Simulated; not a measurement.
# NiRh (R-3m): convergence with smearing width

Aim: find how far smearing width must go before the results for NiRh settle, at r2SCAN. This setting moves, with any that are tied to it; all else stays.

Everything below comes from runs of the program. Logs are shortened: lines on timing, memory, paths and dates and some standing lists are left out, and cuts for length are marked.

## (1) The crystal as given

The structure is trigonal, space group R-3m (No. 166). Conventional cell: a = 2.628 Å, b = 2.628 Å, c = 12.335 Å, α = 90.00°, β = 90.00°, γ = 120.00°. Rh (site symmetry -3m) has 6 Ni at 2.56 Å and 6 Rh at 2.63 Å as nearest neighbours. Around Ni (site symmetry -3m) lie 6 Rh at 2.56 Å and 6 Ni at 2.63 Å.

The cell comes from a database or a generator and needn't be the stable form of this composition.

## (2) With smearing width 0.3 eV


Contents of input.yaml:

```yaml
crystal:
  lattice:
    - [1.31412834, 0.7587123509, 4.1117064147]
    - [-1.31412834, 0.7587123509, 4.1117064147]
    - [0.0, -1.5174247017, 4.1117064147]
  atoms:
    - { symbol: Rh, position: [0.5, 0.5, 0.5], spin: 0.6 }
    - { symbol: Ni, position: [0.0, 0.0, 0.0], spin: 1.0 }
hamiltonian:
  xc: r2scan
  pseudopotentials: { kind: paw }
magnetization:
  spin_polarized: true
kpoints:
  mp_grid: { grid: [10, 10, 10] }
scf:
  occupations: { method: fermi_dirac, width: 0.3 }
output:
  forces: true
  stress: true
  eigenvalues: true
```

Potentials or basis: built-in PAW.

On the command line:

```sh
> dft run input.yaml --threads 2 --pin off --max-ram 5632MiB --backend cpu --events-out ev --progress --plain --runs-dir out
```

What it wrote:

```text
Warning: RAYON_NUM_THREADS=2 ignored (pool sized by the plan → 2); use --threads N
basis.fft_grid_basis auto: the FFT boxes are laid along the combinations [[1, 0, -1], [0, 1, -1], [0, 0, 1]] of the cell's own vectors, 2.628, 2.628 and 4.383 Å long. The dense box has 20×20×32 points. Along the cell's own vectors, as sized, it would have 32×32×32, 2.56 times as many. Of the 12 symmetry operations that the crystal satisfies within crystal.symmetry.tolerance (time reversal apart; of a slab, those that keep its plane) the dense box along the cell's own vectors carries 12, and the one as laid loses 8 of those. basis.fft_grid_basis: typed keeps the cell's own vectors: state it where this run's energies or levels are differenced outside the engine with another run's, or held beside a run that keeps those vectors.
band count auto-derived: 24 (N_el = 35.0; filled up to band 18; 23 by the electrons, moments and atoms)
Engine: dft, aarch64-unknown-linux-gnu
Pseudopotentials: kind: paw
Pseudopotential: Rh, paw, valence charge 17, recommended cutoff 500 eV (meta_gga), Rh.paw
Pseudopotential: Ni, paw, valence charge 18, recommended cutoff 500 eV (meta_gga), Ni.paw
Functional definition: r2SCAN
  parameter k0 = 0.174
  parameter k1 = 0.065
  parameter a1 = 4.9479
  exchange = r2scan_x(k0 = k0, k1 = k1, a1 = a1)
  correlation = r2scan_c
Crystal: 2 atoms, lattice volume = 24.597 Å³
Basis set: ecut = 500 eV, 639 PW (Γ), FFT grids on a1−a3, a2−a3, a3, exchange–correlation on 80×80×128 points (64 copies of the dense FFT grid, shifted against one another)
Bands: 24, of which v1, the nominal top of the filled ones, is band 18 counted from 1 (17 counted from 0)
Symmetry: 12 space group operations
Space group: R-3m (ITA 166), of the structure as read, at distance tolerance 2.9e-5 Å
Magnetic group: BNS 166.97 (UNI 1327), of the structure as read, at distance tolerance 2.9e-5 Å
k-points: 116 of 1000
Non-local potential: Rh, projectors of the file, l = 0: 3, l = 1: 2, l = 2: 2, l = 3: 1
Non-local potential: Ni, projectors of the file, l = 0: 3, l = 1: 2, l = 2: 3, l = 3: 1
PAW form: soft (Blöchl's): semilocal exchange-correlation on the pseudo side does not see the compensation charge
PAW frozen core: Rh, regenerated for the run's functional (the file was generated under x = pbe(κ = 0.804, μ = 0.2195149727645171), c = pbe(β = 0.06672455060314922))
PAW frozen core: Ni, regenerated for the run's functional (the file was generated under x = pbe(κ = 0.804, μ = 0.2195149727645171), c = pbe(β = 0.06672455060314922))
PAW one-centre angular grid: Rh, 590 points (default); XC on 160 Gauss nodes
PAW one-centre angular grid: Ni, 590 points (default); XC on 160 Gauss nodes
Initial density: superposition of atomic densities (chi_scale 0.1, normalization cell)
Starting moments: Σ|m| = 1.6 μB on 2 of 2 sites
Initial wavefunctions: pseudopotential atomic-orbital guess
Functional: x = r2scan, c = r2scan; τ floored in thin density (d = 2e-4 eV/Å³)
[... 19 lines left out ...]
SCF iter  17: F=—  HF=-12260.849326 eV  |F-HF|=—  |Δ(HF+E_count)|=   1.04e-6  Δρ=8.79e-6 (↑7.67e-6 ↓8.79e-6)  dr2=1.12e-8  dr2_τ=2.75e-10  dr2_m=1.56e-9  M=0.922 μB ∫|m|=1.050 μB  β_m=1.00  ethr=1.87e-10  ⟨swp⟩=2.8  Hψ=11554  notcnv=0  κ⁻¹=8.7e-6(r=8)
SCF iter  18: F=—  HF=-12260.849326 eV  |F-HF|=—  |Δ(HF+E_count)|=   5.47e-7  Δρ=9.23e-6 (↑6.87e-6 ↓9.23e-6)  dr2=3.40e-9  dr2_τ=2.50e-10  dr2_m=9.06e-9  M=0.922 μB ∫|m|=1.051 μB  β_m=1.00  ethr=3.21e-11  ⟨swp⟩=2.0  Hψ=10023  notcnv=0  κ⁻¹=7.0e-6(r=8)
SCF iter  19: F=—  HF=-12260.849327 eV  |F-HF|=—  |Δ(HF+E_count)|=   7.73e-7  Δρ=9.14e-6 (↑8.26e-6 ↓9.14e-6)  dr2=1.01e-9  dr2_τ=7.37e-11  dr2_m=1.60e-8  M=0.922 μB ∫|m|=1.050 μB  β_m=1.00  ethr=9.72e-12  ⟨swp⟩=3.0  Hψ=13597  notcnv=0  κ⁻¹=6.0e-6(r=8)
SCF iter  20: F=-12260.849327 eV  HF=-12260.849327 eV  |F-HF|=7.07e-8  |Δ(HF+E_count)|=   6.86e-8  Δρ=5.61e-6 (↑5.61e-6 ↓3.47e-6)  dr2=1.97e-9  dr2_τ=7.55e-11  dr2_m=3.65e-9  M=0.921 μB ∫|m|=1.049 μB  ethr=2.88e-12  ⟨swp⟩=2.0  Hψ=21136  notcnv=0
SCF 1 converged in 20 iterations: F = -12260.849327 eV  dr2 = 1.97e-9
the search or the solves at the SCF's close seem to have found levels that the self-consistency loop had missed (the run counts 1). By its estimate they hold under 1e-12 electrons; where the run keeps them, the occupations were computed again with them
this state was not tested for a lower state beside it, because the mixer in use, unlike msr1, does not test its closes by its own steps (another_mixer; see scf.mixing.algorithm and scf.lower_state_search)
SCF converged after 20 iterations
Magnetization: 0.9213 μB (17.9606 up, 17.0394 down)
Absolute magnetization: 1.0503 μB (∫|ρ↑−ρ↓|, with the PAW one-centre terms)
Spin contamination: 0.0270 ħ² per cell (⟨S²⟩ above its minimum at these occupations)
Per-site moments (μB) at R_I (Å): [(0.2981152379076075, 1.0540250929184372), (0.6761103984582341, 1.0540250929184372)]
Free energy (F): -12260.849327 eV
Harris-Foulkes:  -12260.849327 eV  (|F-HF|=7.07e-8)
Internal energy: -12260.076865 eV  (E = F + TS)
E sigma→0 (E₀):  -12260.463096 eV
Entropy (-TS):   -0.772462 eV (-386.231 meV/atom)
Fermi energy:    20.375391 eV
--- Per-component energies (eV) ---
  E_band       = -399.518105
  E_kinetic    = 855.796020
  E_local      = -5084.026671  (includes V_loc(G=0)·N_el)
  E_nonlocal   = 997.797704
  E_hartree    = 2034.635214
  E_xc         = -295.490341
  E_vxc        = -430.890805  (∫ρ·V_xc dr)
  E_paw        = -5249.590878  (= ΣΔE_a)
  E_vpaw       = -837.339183  (= ΣTr[D̂ρ^β])
  E_aug_tail   = 0.000821  (compensation charges beyond the density's cutoff)
  E_vtau       = 29.871266  (kinetic-family band-sum trace: ∫τ·v_τ [+ j·A + Jᵃ·Aᵃ] dr)
  E_ewald      = -5518.528705
  E_core_change = -0.670028  (= ΣΔE_core)
  E_smearing   = -0.772462  (= −TS)
  E_closure    = 0.000000  (closes the sum)
  Σ components = -12260.849327   (vs F -12260.849327, Δ=0.00e0)
--- Forces (eV/Å), atoms counted from 1 ---
  atom   1  Rh     0.00000000     0.00000000    -0.00000000
  atom   2  Ni    -0.00000000     0.00000000     0.00000000
  max |Σ_I F_I| component: 7.36e-29 eV/Å
--- Stress (GPa, compression-positive) ---
        2.752732       0.000000      -0.000000
        0.000000       2.752732       0.000000
       -0.000000       0.000000       6.797973
  P = ⅓ Tr σ = 4.1011 GPa (41.011 kbar)
--- Band table (eV; the first three rows and the last of 232) ---
  k-point 0 ↑: bands = ["-87.1403", "-60.7454", "-46.1415", "-45.9530", "-45.9530", "-27.8096", "-27.4544", "-27.4544", "11.6448", "14.4028", "17.0285", "17.0285", "17.5419", "17.5419", "17.7248", "18.9264", "18.9264", "20.4114", "20.4114", "21.1706", "28.6863", "37.5926", "40.6138", "42.0552"]
  k-point 1 ↑: bands = ["-87.1393", "-60.7350", "-46.1402", "-45.9617", "-45.9552", "-27.7999", "-27.5273", "-27.4716", "12.0071", "14.6799", "16.8404", "17.2519", "17.3767", "17.6464", "17.8036", "18.7731", "18.9879", "19.1290", "20.3043", "22.7812", "28.7858", "37.8989", "39.7163", "40.7732"]
  k-point 2 ↑: bands = ["-87.1366", "-60.7078", "-46.1371", "-45.9845", "-45.9609", "-27.7743", "-27.7160", "-27.5163", "12.9958", "15.2879", "16.5139", "16.8577", "17.6769", "17.9480", "17.9819", "18.0393", "18.6938", "19.2558", "20.0228", "24.7124", "29.2515", "35.2346", "39.0141", "40.2119"]
  k-point 115 ↓: bands = ["-86.0372", "-60.4200", "-45.0535", "-44.8675", "-44.8675", "-27.4217", "-27.1348", "-27.1348", "13.7445", "13.9273", "17.2134", "17.6868", "17.6868", "18.3710", "18.8616", "18.8616", "19.5419", "19.5419", "20.0198", "20.0198", "35.2498", "38.2214", "38.9155", "43.4044"]
```

Run time: 27 s. Hardware: 2 threads of Arm Neoverse V1, shared host; peak memory 0.49 GiB.

What came out:

| Item | Value |
| --- | --- |
| Free energy | -12260.8493 eV |
| Pressure | 4.1 GPa |
| Band gap on the k mesh | none (metal or under the smearing width) |
| Net moment | 0.92 μB per cell |
| Absolute moment | 1.05 μB per cell |
| Site moments | Rh +0.30; Ni +0.68 μB |

## (3) With smearing width 0.2 eV

Changes to input.yaml since step 2:

```diff
@@ -16,3 +16,3 @@
 scf:
-  occupations: { method: fermi_dirac, width: 0.3 }
+  occupations: { method: fermi_dirac, width: 0.2 }
 output:
```

Potentials or basis: built-in PAW.

On the command line:

```sh
> dft run input.yaml --threads 2 --pin off --max-ram 5632MiB --backend cpu --events-out ev --progress --plain --runs-dir out
```

Run time: 20 s. Hardware: 2 threads of Arm Neoverse V1, shared host; peak memory 0.48 GiB.

What came out:

```yaml
Free_energy: -12260.6402 eV
Pressure: 3.5 GPa
Band_gap_on_the_k_mesh: none (metal or under the smearing width)
Net_moment: 1.28 μB per cell
Absolute_moment: 1.46 μB per cell
Site_moments: Rh +0.47; Ni +0.88 μB
```

## (4) With smearing width 0.15 eV

Changes to input.yaml since step 3:

```diff
@@ -16,3 +16,3 @@
 scf:
-  occupations: { method: fermi_dirac, width: 0.2 }
+  occupations: { method: fermi_dirac, width: 0.15 }
 output:
```

On the command line:

```sh
> dft run input.yaml --threads 2 --pin off --max-ram 5632MiB --backend cpu --events-out ev --progress --plain --runs-dir out
```

It took 21 s on 2 threads of Arm Neoverse V1, shared host; peak memory 0.48 GiB.

What came out:

```yaml
Free_energy: -12260.5715 eV
Pressure: 3.3 GPa
Band_gap_on_the_k_mesh: none (metal or under the smearing width)
Net_moment: 1.39 μB per cell
Absolute_moment: 1.60 μB per cell
Site_moments: Rh +0.53; Ni +0.94 μB
```

## (5) With smearing width 0.1 eV

Changes to input.yaml since step 4:

```diff
@@ -16,3 +16,3 @@
 scf:
-  occupations: { method: fermi_dirac, width: 0.15 }
+  occupations: { method: fermi_dirac, width: 0.1 }
 output:
```

On the command line:

```sh
> dft run input.yaml --threads 2 --pin off --max-ram 5632MiB --backend cpu --events-out ev --progress --plain --runs-dir out
```

It took 20 s on 2 threads of Arm Neoverse V1, shared host; peak memory 0.48 GiB.

Results:

| Quantity | Value |
| --- | --- |
| Free energy | -12260.5251 eV |
| Pressure | 3.4 GPa |
| Band gap on the k mesh | none (metal or under the smearing width) |
| Net moment | 1.48 μB per cell |
| Absolute moment | 1.70 μB per cell |
| Site moments | Rh +0.59; Ni +0.98 μB |

## (6) With smearing width 0.05 eV

Changes to input.yaml since step 5:

```diff
@@ -16,3 +16,3 @@
 scf:
-  occupations: { method: fermi_dirac, width: 0.1 }
+  occupations: { method: fermi_dirac, width: 0.05 }
 output:
```

Potentials or basis: built-in PAW.

On the command line:

```sh
> dft run input.yaml --threads 2 --pin off --max-ram 5632MiB --backend cpu --events-out ev --progress --plain --runs-dir out
```

Wall time 21 s (2 threads of Arm Neoverse V1, shared host); peak memory 0.48 GiB.

Results (log left out):

```yaml
Free_energy: -12260.4990 eV
Pressure: 3.5 GPa
Band_gap_on_the_k_mesh: none (metal or under the smearing width)
Net_moment: 1.56 μB per cell
Absolute_moment: 1.79 μB per cell
Site_moments: Rh +0.63; Ni +1.01 μB
```

## (7) With smearing width 0.025 eV

Changes to input.yaml since step 6:

```diff
@@ -16,3 +16,3 @@
 scf:
-  occupations: { method: fermi_dirac, width: 0.05 }
+  occupations: { method: fermi_dirac, width: 0.025 }
 output:
```

On the command line:

```sh
> dft run input.yaml --threads 2 --pin off --max-ram 5632MiB --backend cpu --events-out ev --progress --plain --runs-dir out
```

Run time: 21 s. Hardware: 2 threads of Arm Neoverse V1, shared host; peak memory 0.48 GiB.

The run converged. Its results:

```
Free energy            : -12260.4929 eV
Pressure               : 3.7 GPa
Band gap on the k mesh : none (metal or under the smearing width)
Net moment             : 1.60 μB per cell
Absolute moment        : 1.83 μB per cell
Site moments           : Rh +0.66; Ni +1.02 μB
```

## (8) With smearing width 0.01 eV

Changes to input.yaml since step 7:

```diff
@@ -16,3 +16,3 @@
 scf:
-  occupations: { method: fermi_dirac, width: 0.025 }
+  occupations: { method: fermi_dirac, width: 0.01 }
 output:
```

On the command line:

```sh
> dft run input.yaml --threads 2 --pin off --max-ram 5632MiB --backend cpu --events-out ev --progress --plain --runs-dir out
```

It took 20 s on 2 threads of Arm Neoverse V1, shared host; peak memory 0.48 GiB.

It converged, with:

```
Free energy            : -12260.4912 eV
Pressure               : 3.7 GPa
Band gap on the k mesh : none (metal or under the smearing width)
Net moment             : 1.61 μB per cell
Absolute moment        : 1.84 μB per cell
Site moments           : Rh +0.67; Ni +1.03 μB
```

## (9) With smearing width 0.005 eV

Changes to input.yaml since step 8:

```diff
@@ -16,3 +16,3 @@
 scf:
-  occupations: { method: fermi_dirac, width: 0.01 }
+  occupations: { method: fermi_dirac, width: 0.005 }
 output:
```

Potentials or basis: built-in PAW.

On the command line:

```sh
> dft run input.yaml --threads 2 --pin off --max-ram 5632MiB --backend cpu --events-out ev --progress --plain --runs-dir out
```

Wall time 22 s (2 threads of Arm Neoverse V1, shared host); peak memory 0.48 GiB.

Results (log left out):

```yaml
Free_energy: -12260.4911 eV
Pressure: 3.7 GPa
Band_gap_on_the_k_mesh: none (metal or under the smearing width)
Net_moment: 1.60 μB per cell
Absolute_moment: 1.84 μB per cell
Site_moments: Rh +0.67; Ni +1.03 μB
```

## (10) Result

```csv
smearing width,"energy less the tightest run, at zero smearing (meV/atom)",pressure (GPa),absolute moment (μB),SCF cycles,CPU time (s),peak memory (GiB)
0.3 eV,13.95,4.10,1.05,20,51,0.49
0.2 eV,5.78,3.45,1.46,18,40,0.48
0.15 eV,2.72,3.35,1.60,18,41,0.48
0.1 eV,0.92,3.38,1.70,17,39,0.48
0.05 eV,0.17,3.53,1.79,18,42,0.48
0.025 eV,0.07,3.67,1.83,17,40,0.48
0.01 eV,0.02,3.73,1.84,16,40,0.48
0.005 eV,0.00,3.72,1.84,17,43,0.48
```

Against the tightest run, the energy stays within 1 meV/atom from 0.1 eV on; the pressure stays within 0.1 GPa from 0.025 eV on; the absolute moment stays within 0.02 μB from 0.025 eV on. Narrower smearing needs a denser k mesh, so at a fixed mesh the narrowest width isn't the most accurate. The tightest run that finished is the yardstick and may itself not be fully converged.

Caveats: the magnetic or orbital state may not be the lowest; the PAW data sets come from PBE, with cores solved anew for the run's functional, which leaves a small shift of forces and pressure.
